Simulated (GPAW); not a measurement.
Runs of GPAW 26.7.0 on LiRh. Symmetry: P-6m2, No. 187, hexagonal system. Conventional cell: a = 2.652 Å, b = 2.652 Å, c = 4.327 Å, α = 90.00°, β = 90.00°, γ = 120.00°. Around Rh (site symmetry -6m2) lie 6 Li at 2.65 Å and 6 Rh at 2.65 Å. Li (site symmetry -6m2) has 6 Rh at 2.65 Å and 6 Li at 2.65 Å as nearest neighbours. The cell comes from a database or a generator and needn't be the stable form of this composition.

| task | level | potentials or basis | U | cell | k mesh | band path | band points | k mesh for the Wannier functions | dis froz max | extra bands | gap on the mesh (eV) | pressure (GPa) | relaxed volume (Å³/atom) |
| --- | --- | --- | --- | --- | --- | --- | --- | --- | --- | --- | --- | --- | --- |
| band structure | LDA+U | the program's PAW data sets (release 1.2.1) made for this functional, pw | Rh d U = 5 eV | as given | 8 × 8 × 5 | GMKGALHA,LM,KH | 80 | - | - | - | - | -7.8 | - |
| wannier90 | SCAN | GPAW PAW data sets (gpaw-data 1.2.1), other valence, pw | - | as given | 11 × 11 × 6 | GMKGALHA,LM,KH | - | 6 × 6 × 6 | 1 | 6 | none | -1.0 | - |
| relaxation of cell and atoms | r2SCAN | GPAW PAW data sets (gpaw-data 1.2.1), pw | - | relaxed | 8 × 8 × 5 | - | - | - | - | - | none | 0.0 | 13.27 |
| relaxation of cell and atoms | PBEsol | PAW data sets generated in the run's folder for this functional, pw | - | relaxed | 11 × 11 × 6 | - | - | - | - | - | none | 0.0 | (b) |
| band structure | LDA | PAW data sets generated in the run's folder for this functional, pw | - | as given | 8 × 8 × 5 | GMKGALHA,LM,KH | 80 | - | - | - | - | (a) | - |
| relaxation of cell and atoms | revTPSS | GPAW PAW data sets (gpaw-data 1.2.1), pw | - | relaxed | 8 × 8 × 5 | - | - | - | - | - | none | 0.1 | 13.23 |
| relaxation of cell and atoms | r2SCAN+D4 | GPAW PAW data sets (gpaw-data 1.2.1), pw | - | relaxed | 8 × 8 × 5 | - | - | - | - | - | none | 0.1 | 13.12 |

Alike in all rows: no spin polarisation; cutoff (eV) 800; smearing fermi-dirac 0.05 eV.

Q: Estimate the missing entries.

A: (a) -6.1; (b) 13.02.

Caveats: the PAW data sets were made with another functional, which shifts forces and pressure a little (some runs); the real-space grid changes only in steps as the cell moves (some runs); U without spin polarisation on a metal has little footing (some runs); the U is typed as a test and isn't derived for this compound (some runs); in doubt: disentanglement not converged (some runs); pairwise dispersion overbinds metals, which lowers pressure and volume (some runs).

A k mesh can miss the band edges, and the runs leave out spin-orbit coupling on Rh.

A gap of «none» marks a metal or a gap under the smearing width.

Not every run made on this cell is shown here.

Timing: 7 timed runs behind this (inputs of 2 atoms) took 39 s to 11 min of wall time each (median 2.4 min), on one thread of various AMD EPYC, Arm Neoverse and Intel Xeon processors. Of these: LDA+U band structure, 39 s; LDA band structure, 43 s; PBEsol cell relaxation, 2.4 min; r2SCAN+D4 cell relaxation, 2.4 min; revTPSS cell relaxation, 4.9 min; r2SCAN cell relaxation, 5.9 min. This isn't a like-for-like benchmark. The hosts were shared with other jobs.
